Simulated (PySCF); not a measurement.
**CH3Br (bromomethane): G0W0@BLYP/def2-TZVP**

Aim: quasiparticle energies of CH3Br (bromomethane). The job is set up through a Python script.

The calculation is run with PySCF 2.14.0.

5 further runs of the same task are left out: 5 set aside as unsound or not needed.

## Step 1: The molecule

The species is CH3Br (5 atoms), meant as a singlet with charge 0. As SMILES, `CBr`. The coordinates come from a PBE0-D4/def2-TZVP relaxation.

Bond lengths: C1–Br2 1.933 Å, C1–H3 1.086 Å, C1–H4 1.086 Å, C1–H5 1.086 Å. Angles: Br2–C1–H3 108.0°, Br2–C1–H4 108.0°, Br2–C1–H5 108.0°, H3–C1–H4 110.9°, H3–C1–H5 110.9°, H4–C1–H5 110.9°.

## Step 2: Quasiparticle levels at G0W0@BLYP/def2-TZVP

The input, run.py:

```python
from pyscf import gto, dft, gw

mol = gto.M(
    atom='''
C     -0.200878     0.233570     0.167052
Br     1.891805    -2.200397    -1.574520
H      0.976044     1.840026     0.663861
H     -0.956768    -0.669152     1.848152
H     -1.710202     0.795953    -1.104545
''',
    verbose=3,
    max_memory=1860,
    basis='def2-tzvp',
    unit='bohr',
)

myscf = dft.RKS(mol, xc='blyp')
myscf.grids.level = 4
myscf.conv_tol = 1e-10
myscf.kernel()
if not myscf.converged:
    myscf = myscf.newton().run(myscf.mo_coeff, myscf.mo_occ)

energy = myscf.e_tot
print(f'total energy: {energy:.8f} hartree')

nocc = mol.nelec[0]
orbs = list(range(max(0, nocc - 2), min(mol.nao, nocc + 2)))
mygw = gw.GW(myscf, freq_int='ac')
mygw.orbs = orbs
mygw.kernel()
print('orbital   mean field (eV)   quasiparticle (eV)')
for p in orbs:
    print('%4d %12.4f %12.4f' % (p + 1, myscf.mo_energy[p] * 27.211386, mygw.mo_energy[p] * 27.211386))
```

Command:

```console
$ OMP_NUM_THREADS=1 python run.py
```

**Question.** What will come out? Wanted: ground-state or mean-field energy; dipole moment; HOMO energy; LUMO energy; HOMO–LUMO gap; quasiparticle HOMO; quasiparticle LUMO.

**Answer.** As computed:

Level: G0W0@BLYP/def2-TZVP, 10 core orbitals frozen.

| quantity | value |
| --- | --- |
| ground-state or mean-field energy | -2614.08078 Eh |
| dipole moment (BLYP Kohn–Sham density) | 1.84 D |
| HOMO energy (BLYP Kohn–Sham orbitals) | -6.47 eV |
| LUMO energy (BLYP Kohn–Sham orbitals) | -0.89 eV |
| HOMO–LUMO gap (BLYP Kohn–Sham orbitals) | 5.59 eV |
| quasiparticle HOMO | -10.04 eV |
| quasiparticle LUMO | 2.19 eV |

**Reading.** Experiment gives 1.81 D for the dipole moment (NIST CCCBDB), so the computed value is 0.03 D (1.5 %) too high.

**Sources of the measured values.**

From NIST CCCBDB, for the gas: dipole moment 1.81 D.

The PySCF run behind this (5 atoms in its input) took 20 s of wall time on one thread of Intel Xeon at 2.7 GHz. The host was shared with other jobs.
